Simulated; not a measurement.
# Lu2Ga8Co: from the listed structure to its properties, part 2 of 2

This session takes Lu2Ga8Co and sets out to find the equilibrium cell and compute bands, density of states and charges.

DFT r2SCAN, scalar-relativistic, plane waves, PAW. The steps go on from the part before.

## 4. Bands, states and charges

input.yaml

```yaml
crystal:
  lattice:
    - [4.1438684032, 0.0, 0.0]
    - [0.0, 4.1438684032, 0.0]
    - [0.0, 0.0, 10.8574017458]
  atoms:
    - { symbol: Lu, position: [0.0, 0.0, 0.6932270277] }
    - { symbol: Lu, position: [0.0, 0.0, 0.3067729723] }
    - { symbol: Ga, position: [0.5, 0.0, 0.882250269] }
    - { symbol: Ga, position: [0.0, 0.5, 0.882250269] }
    - { symbol: Ga, position: [0.5, 0.0, 0.117749731] }
    - { symbol: Ga, position: [0.0, 0.5, 0.117749731] }
    - { symbol: Ga, position: [0.5, 0.0, 0.5] }
    - { symbol: Ga, position: [0.0, 0.5, 0.5] }
    - { symbol: Ga, position: [0.5, 0.5, 0.6950991327] }
    - { symbol: Ga, position: [0.5, 0.5, 0.3049008673] }
    - { symbol: Co, position: [0.0, 0.0, 0.0] }
basis:
  ecutwfc: 500
kpoints:
  mp_grid: { grid: [8, 8, 4] }
  band_path:
    path:
      - [[0.0, 0.0, 0.0], [0.0, 0.5, 0.0], [0.5, 0.5, 0.0], [0.0, 0.0, 0.0], [0.0, 0.0, 0.5], [0.0, 0.5, 0.5], [0.5, 0.5, 0.5], [0.0, 0.0, 0.5]]
      - [[0.0, 0.5, 0.0], [0.0, 0.5, 0.5]]
      - [[0.5, 0.5, 0.0], [0.5, 0.5, 0.5]]
    npoints: 10
hamiltonian:
  xc: r2scan
scf:
  occupations: { method: gaussian, width: 0.1 }
  n_extra_bands: 27
output:
  forces: true
  stress: true
  eigenvalues: true
  populations: true
  dos: { projected: true, de: 0.02, nscf_kmesh: { grid: [12, 12, 6] } }
  bader: false
  write_density: true
  write_potential: true
  elf: true
  volumetric_format: npy
```

Command:

```
> dft run input.yaml --threads 4 --pin off --max-ram 10240MiB --backend cpu --events-out ev --progress --plain --runs-dir out
```

The program printed:

```text
Warning: RAYON_NUM_THREADS=4 ignored (pool sized by the plan → 4); use --threads N
Lu: projections on atomic orbitals take those of the free atom [Kr 4d10] 4f14 5s2 5p6 5d1 6s2, of charge +0.00 (hamiltonian.pseudopotentials.projection_atoms); the dataset's partial waves leave at most 5.1e-5 of an orbital's norm unspanned inside its sphere
scf.n_extra_bands = 27 over 86 filled bands (N_el = 171.0): the run solves 113 bands
Engine: dft, x86_64-unknown-linux-gnu
Pseudopotentials: kind: paw
Pseudopotential: Lu, paw, valence charge 25, recommended cutoff 500 eV (meta_gga), Lu.paw
Pseudopotential: Ga, paw, valence charge 13, recommended cutoff 500 eV (meta_gga), Ga.paw
Pseudopotential: Co, paw, valence charge 17, recommended cutoff 500 eV (meta_gga), Co.paw
Functional definition: r2SCAN
  parameter k0 = 0.174
  parameter k1 = 0.065
  parameter a1 = 4.9479
  exchange = r2scan_x(k0 = k0, k1 = k1, a1 = a1)
  correlation = r2scan_c
Crystal: 11 atoms, lattice volume = 186.439 Å³
Basis set: ecut = 500 eV, 4703 PW (Γ), exchange–correlation on 128×128×320 points (64 copies of the dense FFT grid, shifted against one another)
Bands: 113, of which v1, the nominal top of the filled ones, is band 86 counted from 1 (85 counted from 0)
Symmetry: 16 space group operations
Space group: P4/mmm (ITA 123), of the structure as read, at distance tolerance 5.7e-5 Å
k-points: 45 of 256
Non-local potential: Lu, projectors of the file, l = 0: 3, l = 1: 2, l = 2: 2, l = 3: 3
Non-local potential: Ga, projectors of the file, l = 0: 2, l = 1: 2, l = 2: 3, l = 3: 1
Non-local potential: Co, projectors of the file, l = 0: 3, l = 1: 2, l = 2: 3, l = 3: 1
PAW form: soft (Blöchl's): semilocal exchange-correlation on the pseudo side does not see the compensation charge
PAW frozen core: Lu, regenerated for the run's functional (the file was generated under x = pbe(κ = 0.804, μ = 0.2195149727645171), c = pbe(β = 0.06672455060314922))
PAW frozen core: Ga, regenerated for the run's functional (the file was generated under x = pbe(κ = 0.804, μ = 0.2195149727645171), c = pbe(β = 0.06672455060314922))
PAW frozen core: Co, regenerated for the run's functional (the file was generated under x = pbe(κ = 0.804, μ = 0.2195149727645171), c = pbe(β = 0.06672455060314922))
PAW one-centre angular grid: Lu, 974 points (default); XC on 160 Gauss nodes
PAW one-centre angular grid: Ga, 590 points (default); XC on 160 Gauss nodes
PAW one-centre angular grid: Co, 590 points (default); XC on 160 Gauss nodes
Initial density: superposition of atomic densities (neutral atoms: chi_scale 0, normalization atom), corrected by the library's trained network
Initial wavefunctions: pseudopotential atomic-orbital guess
Functional: x = r2scan, c = r2scan; τ floored in thin density (d = 2e-4 eV/Å³)
SCF iter   1: F=—  HF=-64946.153881 eV  |F-HF|=—  |Δ(HF+E_count)|=         —  Δρ=2.21e-2  dr2=1.03e0  dr2_τ=9.59e-2  ethr=1.77e-3  ⟨swp⟩=5.7  Hψ=22636  notcnv=0  defer=103
preconditioner: auto → Kerker (q_TF=auto, 2.689 Å⁻¹)  [metal: Δε(μ)=0.014 eV  Ē_g=17.175 eV  σ=0.100 eV  W_gap=0.08  n_scr=56 (ndim 8)  ℏωp=34.3 eV  f_vac=0.006  D(μ)=2.83/eV (n_scr^D=16)]
SCF iter   2: F=—  HF=-64946.384462 eV  |F-HF|=—  |Δ(HF+E_count)|=   2.31e-1  Δρ=4.15e-2  dr2=2.46e0  dr2_τ=2.48e-2  ethr=6.01e-4  ⟨swp⟩=3.4  Hψ=13885  notcnv=0  defer=911
SCF iter   3: F=—  HF=-64946.217354 eV  |F-HF|=—  |Δ(HF+E_count)|=   1.67e-1  Δρ=5.48e-3  dr2=1.27e-1  dr2_τ=1.03e-2  ethr=6.01e-4  ⟨swp⟩=2.9  Hψ=6645  notcnv=0  defer=914
SCF iter   4: F=—  HF=-64946.212567 eV  |F-HF|=—  |Δ(HF+E_count)|=   4.79e-3  Δρ=5.08e-3  dr2=1.05e-1  dr2_τ=5.04e-4  ethr=7.42e-5  ⟨swp⟩=2.0  Hψ=8908  notcnv=0  defer=909
SCF iter   5: F=—  HF=-64946.207025 eV  |F-HF|=—  |Δ(HF+E_count)|=   5.54e-3  Δρ=2.83e-3  dr2=1.47e-2  dr2_τ=5.20e-4  ethr=6.16e-5  ⟨swp⟩=2.6  Hψ=4588  notcnv=0  defer=909
SCF iter   6: F=—  HF=-64946.206297 eV  |F-HF|=—  |Δ(HF+E_count)|=   7.28e-4  Δρ=1.17e-3  dr2=2.82e-3  dr2_τ=7.64e-5  ethr=8.60e-6  ⟨swp⟩=2.1  Hψ=8408  notcnv=0  defer=906
SCF iter   7: F=—  HF=-64946.206359 eV  |F-HF|=—  |Δ(HF+E_count)|=   6.13e-5  Δρ=2.16e-3  dr2=7.97e-3  dr2_τ=1.20e-4  ethr=1.65e-6  ⟨swp⟩=2.8  Hψ=8514  notcnv=0  defer=906  recentre
SCF iter   8: F=—  HF=-64946.206120 eV  |F-HF|=—  |Δ(HF+E_count)|=   2.38e-4  Δρ=4.56e-4  dr2=6.53e-4  dr2_τ=2.02e-5  ethr=1.65e-6  ⟨swp⟩=2.9  Hψ=8063  notcnv=0  defer=906
SCF iter   9: F=—  HF=-64946.206025 eV  |F-HF|=—  |Δ(HF+E_count)|=   9.51e-5  Δρ=2.50e-4  dr2=2.40e-4  dr2_τ=3.01e-6  ethr=3.82e-7  ⟨swp⟩=2.4  Hψ=8259  notcnv=0  defer=906
SCF iter  10: F=—  HF=-64946.206014 eV  |F-HF|=—  |Δ(HF+E_count)|=   1.12e-5  Δρ=6.64e-5  dr2=1.32e-5  dr2_τ=5.42e-7  ethr=1.40e-7  ⟨swp⟩=2.4  Hψ=6343  notcnv=0  defer=906
SCF iter  11: F=—  HF=-64946.206126 eV  |F-HF|=—  |Δ(HF+E_count)|=   1.12e-4  Δρ=1.04e-4  dr2=1.36e-5  dr2_τ=2.78e-7  ethr=7.70e-9  ⟨swp⟩=2.0  Hψ=8090  notcnv=0  defer=906
SCF iter  12: F=—  HF=-64946.206126 eV  |F-HF|=—  |Δ(HF+E_count)|=   4.14e-7  Δρ=4.56e-5  dr2=3.58e-6  dr2_τ=1.95e-8  ethr=7.70e-9  ⟨swp⟩=2.0  Hψ=8048  notcnv=0  defer=905
SCF iter  13: F=—  HF=-64946.206126 eV  |F-HF|=—  |Δ(HF+E_count)|=   2.88e-8  Δρ=1.63e-5  dr2=5.92e-7  dr2_τ=2.85e-9  ethr=2.10e-9  ⟨swp⟩=2.0  Hψ=6884  notcnv=0  defer=905
SCF iter  14: F=—  HF=-64946.206126 eV  |F-HF|=—  |Δ(HF+E_count)|=   4.95e-8  Δρ=1.93e-5  dr2=7.53e-7  dr2_τ=1.15e-8  ethr=3.46e-10  ⟨swp⟩=2.0  Hψ=7663  notcnv=0  defer=905
SCF iter  15: F=-64946.206126 eV  HF=-64946.206126 eV  |F-HF|=1.57e-8  |Δ(HF+E_count)|=   5.27e-8  Δρ=3.00e-6  dr2=2.40e-8  dr2_τ=8.63e-10  ethr=5.85e-11  ⟨swp⟩=16.5  Hψ=53034  notcnv=0
SCF 1 converged in 15 iterations: F = -64946.206126 eV  dr2 = 2.40e-8
NSCF: frozen V_eff on 93 k-points
NSCF: frozen V_eff on 112 k-points
SCF converged after 15 iterations
Free energy (F): -64946.206126 eV
Harris-Foulkes:  -64946.206126 eV  (|F-HF|=1.57e-8)
Internal energy: -64946.190014 eV  (E = F + TS)
E sigma→0 (E₀):  -64946.198070 eV
Entropy (-TS):   -0.016112 eV (-1.465 meV/atom)
Fermi energy:    13.599589 eV
--- Per-component energies (eV) ---
  E_band       = -330.098160
  E_kinetic    = 2231.293355
  E_local      = -30154.744189  (includes V_loc(G=0)·N_el)
  E_nonlocal   = 4994.263234
  E_hartree    = 13493.318159
  E_xc         = -1095.854956
  E_vxc        = -1306.959189  (∫ρ·V_xc dr)
  E_paw        = -32305.164422  (= ΣΔE_a)
  E_vpaw       = -3154.214644  (= ΣTr[D̂ρ^β])
  E_aug_tail   = -0.000229  (compensation charges beyond the density's cutoff)
  E_vtau       = 73.640775  (kinetic-family band-sum trace: ∫τ·v_τ [+ j·A + Jᵃ·Aᵃ] dr)
  E_ewald      = -22105.136246
  E_core_change = -4.164719  (= ΣΔE_core)
  E_smearing   = -0.016112  (= −TS)
  E_closure    = 0.000000  (closes the sum)
  Σ components = -64946.206126   (vs F -64946.206126, Δ=0.00e0)
--- Forces (eV/Å), atoms counted from 1 ---
  atom   1  Lu     0.00000000     0.00000000     0.00018678
  atom   2  Lu     0.00000000     0.00000000    -0.00018678
  atom   3  Ga     0.00000000     0.00000000    -0.00231093
  atom   4  Ga     0.00000000     0.00000000    -0.00231093
  atom   5  Ga     0.00000000     0.00000000     0.00231093
  atom   6  Ga     0.00000000     0.00000000     0.00231093
  atom   7  Ga    -0.00000000     0.00000000     0.00000000
  atom   8  Ga     0.00000000     0.00000000     0.00000000
  atom   9  Ga     0.00000000     0.00000000     0.00018387
  atom  10  Ga     0.00000000     0.00000000    -0.00018387
  atom  11  Co     0.00000000     0.00000000     0.00000000
  max |Σ_I F_I| component: 7.89e-30 eV/Å
--- Stress (GPa, compression-positive) ---
        0.002906       0.000000       0.000000
        0.000000       0.002906       0.000000
        0.000000       0.000000       0.009087
  P = ⅓ Tr σ = 0.0050 GPa (0.050 kbar)
--- Band table (eV; the first three rows and the last of 45) ---
  k-point 0: bands = ["-84.5656", "-46.4516", "-46.4516", "-46.3784", "-44.0875", "-44.0871", "-14.2295", "-14.2003", "-14.1837", "-14.1837", "-14.1827", "-14.1827", "-2.1133", "-2.0596", "-2.0350", "-2.0282", "-2.0282", "-2.0212", "-2.0212", "-2.0129", "-2.0088", "-2.0088", "-1.9800", "-1.9695", "-1.9166", "-1.8664", "-1.8575", "-1.8479", "-1.8479", "-1.8453", "-1.8356", "-1.8356", "-1.8322", "-1.8225", "-1.7817", "-1.7817", "-1.7734", "-1.7593", "-1.7593", "-1.7439", "-1.7437", "-1.7226", "-1.7096", "-1.6989", "-1.6989", "-1.6571", "-1.6339", "-1.6339", "-1.6178", "-1.6024", "-1.5909", "-1.5402", "1.8957", "3.3096", "3.4857", "7.3957", "7.4699", "8.4783", "8.6335", "8.6454", "8.6454", "8.6499", "8.6499", "8.6542", "8.6542", "8.6720", "8.6725", "8.6725", "8.6730", "8.6748", "8.6759", "8.6974", "10.5452", "10.8030", "10.8030", "11.1187", "11.1429", "11.1429", "11.1534", "11.6762", "11.6762", "12.1119", "13.1492", "13.4625", "13.5510", "13.9241", "13.9241", "15.1569", "15.7442", "15.7442", "15.8964", "16.2634", "16.2634", "16.5307", "16.6423", "16.6520", "17.0964", "17.6128", "18.6550", "18.8544", "18.9149", "18.9149", "19.5383", "19.5955", "19.5955", "20.7998", "21.1448", "21.1448", "21.2814", "21.4110", "21.4110", "21.5899", "22.5734"]
  k-point 1: bands = ["-84.5656", "-46.4516", "-46.4516", "-46.3784", "-44.0875", "-44.0871", "-14.2293", "-14.2005", "-14.1837", "-14.1837", "-14.1827", "-14.1827", "-2.1097", "-2.0571", "-2.0515", "-2.0515", "-2.0401", "-2.0258", "-2.0060", "-2.0043", "-1.9848", "-1.9830", "-1.9830", "-1.9533", "-1.9183", "-1.8957", "-1.8763", "-1.8763", "-1.8384", "-1.8384", "-1.8375", "-1.8336", "-1.8316", "-1.8213", "-1.7894", "-1.7876", "-1.7876", "-1.7436", "-1.7359", "-1.7316", "-1.7316", "-1.7226", "-1.7053", "-1.6947", "-1.6947", "-1.6637", "-1.6438", "-1.6438", "-1.6178", "-1.6024", "-1.5909", "-1.5394", "1.9802", "2.7737", "4.1821", "6.2751", "8.4783", "8.5249", "8.6200", "8.6456", "8.6456", "8.6497", "8.6497", "8.6543", "8.6543", "8.6677", "8.6720", "8.6723", "8.6723", "8.6730", "8.7189", "8.8006", "10.3942", "10.7986", "10.7986", "10.8841", "11.1487", "11.1487", "11.4433", "11.6776", "11.6776", "12.1119", "12.4622", "13.1757", "13.9366", "13.9366", "14.3967", "14.9230", "15.4784", "15.4784", "16.2416", "16.5291", "16.6362", "16.6538", "16.6671", "16.6671", "16.8409", "18.2285", "18.4650", "18.9606", "18.9606", "18.9860", "19.2356", "19.2356", "19.3992", "19.4579", "20.7531", "20.7531", "21.7173", "21.7173", "22.0393", "22.4972", "23.3485"]
  k-point 2: bands = ["-84.5656", "-46.4516", "-46.4516", "-46.3784", "-44.0875", "-44.0871", "-14.2291", "-14.2007", "-14.1837", "-14.1837", "-14.1827", "-14.1827", "-2.1052", "-2.0606", "-2.0606", "-2.0520", "-2.0473", "-2.0373", "-2.0037", "-1.9989", "-1.9851", "-1.9441", "-1.9342", "-1.9342", "-1.9272", "-1.9272", "-1.9197", "-1.9119", "-1.8392", "-1.8392", "-1.8348", "-1.8204", "-1.8197", "-1.8197", "-1.8126", "-1.7884", "-1.7884", "-1.7433", "-1.7308", "-1.7226", "-1.7167", "-1.7167", "-1.6984", "-1.6729", "-1.6726", "-1.6726", "-1.6680", "-1.6680", "-1.6178", "-1.6024", "-1.5909", "-1.5385", "2.1428", "2.4332", "4.8923", "5.4330", "8.4784", "8.6108", "8.6360", "8.6459", "8.6459", "8.6496", "8.6496", "8.6543", "8.6543", "8.6657", "8.6720", "8.6722", "8.6722", "8.6730", "8.7364", "9.5822", "10.2924", "10.3183", "10.7943", "10.7943", "11.1544", "11.1544", "11.6790", "11.6790", "11.7535", "12.1119", "12.1724", "12.8323", "13.9504", "13.9504", "14.8301", "15.2875", "15.3185", "15.3185", "15.3702", "16.5275", "16.6555", "17.0248", "17.0248", "17.1927", "17.7861", "17.8703", "18.1206", "18.5785", "18.6124", "18.6124", "18.7292", "19.4380", "19.4380", "20.1687", "20.1928", "20.1928", "21.7018", "22.2466", "22.2466", "23.2323", "23.7697"]
  k-point 44: bands = ["-84.5656", "-46.4519", "-46.4519", "-46.3783", "-44.0857", "-44.0854", "-14.2363", "-14.2363", "-14.2317", "-14.2317", "-14.2120", "-14.1910", "-2.0409", "-2.0409", "-2.0352", "-2.0235", "-1.9609", "-1.9609", "-1.9457", "-1.9237", "-1.9237", "-1.9167", "-1.9117", "-1.9046", "-1.9046", "-1.8810", "-1.8792", "-1.8759", "-1.8759", "-1.8451", "-1.8451", "-1.8349", "-1.8258", "-1.8139", "-1.8124", "-1.8124", "-1.8078", "-1.8025", "-1.7975", "-1.7975", "-1.7907", "-1.7597", "-1.7353", "-1.7307", "-1.7307", "-1.6836", "-1.6836", "-1.6739", "-1.6648", "-1.6590", "-1.5680", "-1.5680", "5.9672", "6.1243", "6.1243", "6.4883", "7.0847", "7.0847", "7.8671", "7.9305", "7.9305", "8.5651", "8.6426", "8.6606", "8.6606", "8.6612", "8.6612", "8.6661", "8.6745", "8.6745", "8.6746", "8.6793", "8.6884", "8.6884", "8.6926", "9.0084", "9.8098", "9.8110", "10.6190", "10.6190", "10.7435", "11.8774", "12.1586", "12.2599", "12.2599", "12.6476", "12.6476", "12.9256", "14.8243", "15.8689", "16.4910", "16.4910", "16.5178", "17.0320", "17.7436", "18.0449", "18.1037", "19.3348", "19.3348", "19.9102", "19.9875", "20.6672", "21.0660", "21.0660", "22.0999", "22.2681", "23.0673", "23.0673", "23.3435", "23.8558", "24.2727", "24.2727", "24.3407"]
--- Löwdin populations: 11 sites ---
  site symbol       q [e]
     0     Lu     24.8178
     1     Lu     24.8178
     2     Ga     13.1008
     3     Ga     13.1008
     4     Ga     13.1008
     5     Ga     13.1008
     6     Ga     13.0454
     7     Ga     13.0454
     8     Ga     13.0672
     9     Ga     13.0672
    10     Co     16.4682
  spilling = 0.001567 (of n_electrons = 171.000000)
```

It took 2.1 min on 4 threads of Intel Xeon at 2.70GHz, shared host; peak memory 2.4 GiB.

By site:

```
atom  Löwdin electrons
 Lu1             24.82
 Lu2             24.82
 Ga3             13.10
 Ga4             13.10
 Ga5             13.10
 Ga6             13.10
 Ga7             13.05
 Ga8             13.05
 Ga9             13.07
Ga10             13.07
Co11             16.47
```

The Löwdin counts miss 0.27 of the 171 electrons, which the atomic orbitals do not span, so they are no charges.

From bands.tsv, the levels nearest the Fermi level at the path's corners, in eV from the Fermi level:

| point | band 82 | band 83 | band 84 | band 85 | band 86 | band 87 | band 88 | band 89 |
| --- | --- | --- | --- | --- | --- | --- | --- | --- |
| Γ | -1.49 | -0.45 | -0.14 | -0.05 | 0.32 | 0.32 | 1.56 | 2.15 |
| X | -1.43 | -1.08 | -0.70 | 0.44 | 0.76 | 1.14 | 1.58 | 1.61 |
| M | -2.19 | -1.96 | -1.72 | -1.68 | -1.43 | -0.87 | -0.87 | 0.51 |
| Γ | -1.49 | -0.45 | -0.14 | -0.05 | 0.32 | 0.32 | 1.56 | 2.15 |
| Z | -1.49 | -1.43 | -0.77 | 0.35 | 0.35 | 1.23 | 1.69 | 1.72 |
| R | -1.56 | -0.88 | -0.42 | -0.15 | 0.12 | 0.76 | 1.45 | 2.19 |
| A | -1.72 | -1.44 | -1.34 | -1.34 | -0.95 | -0.95 | -0.67 | 1.23 |
| Z | -1.49 | -1.43 | -0.77 | 0.35 | 0.35 | 1.23 | 1.69 | 1.72 |
| X | -1.43 | -1.08 | -0.70 | 0.44 | 0.76 | 1.14 | 1.58 | 1.61 |
| R | -1.56 | -0.88 | -0.42 | -0.15 | 0.12 | 0.76 | 1.45 | 2.19 |
| M | -2.19 | -1.96 | -1.72 | -1.68 | -1.43 | -0.87 | -0.87 | 0.51 |
| A | -1.72 | -1.44 | -1.34 | -1.34 | -0.95 | -0.95 | -0.67 | 1.23 |

States per cell in windows of 1 eV, from dos.tsv and pdos.tsv (zero at the Fermi level):

| from | to | total | Lu 5d | Lu 4f | Ga 4s | Ga 4p | Co 3d |
| --- | --- | --- | --- | --- | --- | --- | --- |
| -8 | -7 | 2.56 | 0.28 | 0.01 | 1.17 | 0.93 | 0.04 |
| -7 | -6 | 2.88 | 0.34 | 0.04 | 1.29 | 1.02 | 0.06 |
| -6 | -5 | 5.79 | 0.42 | 2.77 | 1.35 | 0.98 | 0.17 |
| -5 | -4 | 27.52 | 0.36 | 25.02 | 0.69 | 1.14 | 0.18 |
| -4 | -3 | 3.85 | 0.42 | 0.07 | 0.51 | 2.05 | 0.62 |
| -3 | -2 | 7.33 | 0.98 | 0.02 | 0.32 | 3.54 | 2.27 |
| -2 | -1 | 7.87 | 1.26 | 0.01 | 0.25 | 2.46 | 3.69 |
| -1 | 0 | 3.73 | 0.79 | 0.01 | 0.29 | 1.53 | 1.01 |
| 0 | 1 | 3.82 | 0.71 | 0.01 | 0.61 | 1.76 | 0.56 |
| 1 | 2 | 3.94 | 0.82 | 0.01 | 0.71 | 1.76 | 0.42 |
| 2 | 3 | 5.10 | 1.48 | 0.01 | 0.77 | 2.01 | 0.33 |
| 3 | 4 | 6.72 | 2.56 | 0.00 | 0.94 | 2.20 | 0.21 |
| 4 | 5 | 6.98 | 2.73 | 0.00 | 0.99 | 2.23 | 0.10 |
| 5 | 6 | 6.81 | 1.73 | 0.00 | 0.95 | 2.95 | 0.07 |

Below -8 eV lie 109 or so more states.

Density in a lattice plane of the grid's cell (edges 4.14 and 10.86 Å, at 0.000 of the third edge), which holds Lu and Ga and Co.

Ten even steps from '0' (0.12 e/Å³) to '9' (57.09 e/Å³):
```
1000000000
0000151000
0000020000
0000000000
1000000000
7200000002
2100000001
0000000000
0000000000
0000171000
0000000000
0000000000
2100000001
7200000002
1000000000
0000000000
0000020000
0000151000
1000000000
9200000002
```
Columns run along the first of these edges and rows up along the second, over one cell in 10 and 20 even steps from the bottom left corner. Atoms in the plane (fractional): Lu at (0.00, 0.69), Lu at (0.00, 0.31), Ga at (0.50, 0.88), Ga at (0.50, 0.12), Ga at (0.50, 0.50), Co at (0.00, 0.00).

ELF in the same plane.

Values, 12 rows by 6 columns:
```
0.18 0.27 0.28 0.04 0.28 0.27
0.16 0.34 0.30 0.12 0.30 0.34
0.81 0.44 0.20 0.46 0.20 0.44
0.84 0.70 0.09 0.32 0.09 0.70
0.09 0.13 0.39 0.32 0.39 0.13
0.29 0.45 0.21 0.21 0.21 0.45
0.09 0.13 0.39 0.32 0.39 0.13
0.84 0.70 0.09 0.32 0.09 0.70
0.81 0.44 0.20 0.46 0.20 0.44
0.16 0.34 0.30 0.12 0.30 0.34
0.18 0.27 0.28 0.04 0.28 0.27
0.98 0.31 0.47 0.48 0.47 0.31
```
Columns run along the first of these edges and rows up along the second, over one cell in 6 and 12 even steps from the bottom left corner. Atoms in the plane (fractional): Lu at (0.00, 0.69), Lu at (0.00, 0.31), Ga at (0.50, 0.88), Ga at (0.50, 0.12), Ga at (0.50, 0.50), Co at (0.00, 0.00).

Both are smooth fields of the valence electrons: close to the nuclei they are not physical.

Outside the cores ELF peaks at 0.51 beside Ga, off the lines to its neighbours, 1.4 Å from Ga; 0.50 between the atoms, 1.4 Å from Ga; 0.49 on the Ga–Ga line, 1.5 Å from Ga.

## 5. Results

What follows sums up all 2 parts. Changes of volume or cell count from the first structure of part 1.

```
                 quantity                                                                       value
             relaxed cell  a = 4.144 Å, b = 4.144 Å, c = 10.857 Å, α = 90.00°, β = 90.00°, γ = 90.00°
     space group (0.01 Å)                                                            P4/mmm (No. 123)
                   volume                                                               16.95 Å³/atom
                      gap                                                                none (metal)
states at the Fermi level                                                        3.76 per eV per cell
```

What this shows: The volume hardly moved (-0.2 %). A measured lattice constant a of Lu2Ga8Co is 4.181 Å (powder; “Anisotropic magnetization studies of R2 Co Ga8 (R = Gd, Tb, Dy, Ho, Er, Tm, Y and Lu) single crystals”, 2008, arxiv:0801.4518); the calculated 4.144 Å misses it by -0.9 %. A measured lattice constant c of Lu2Ga8Co is 10.903 Å (powder; “Anisotropic magnetization studies of R2 Co Ga8 (R = Gd, Tb, Dy, Ho, Er, Tm, Y and Lu) single crystals”, 2008, arxiv:0801.4518); the calculated 10.857 Å misses it by -0.4 %. That is the cell relaxed with r2SCAN, without thermal expansion or zero-point motion. Bands cross the Fermi level: a metal at this level of theory. Of the projected weight within 0.25 eV of the Fermi level, the largest part is Ga 4p (45 %) and Lu 5d (20 %). Spin-orbit coupling is left out, which matters for the bands of Lu. The final runs have no spin polarisation, so a magnetic state may lie lower.
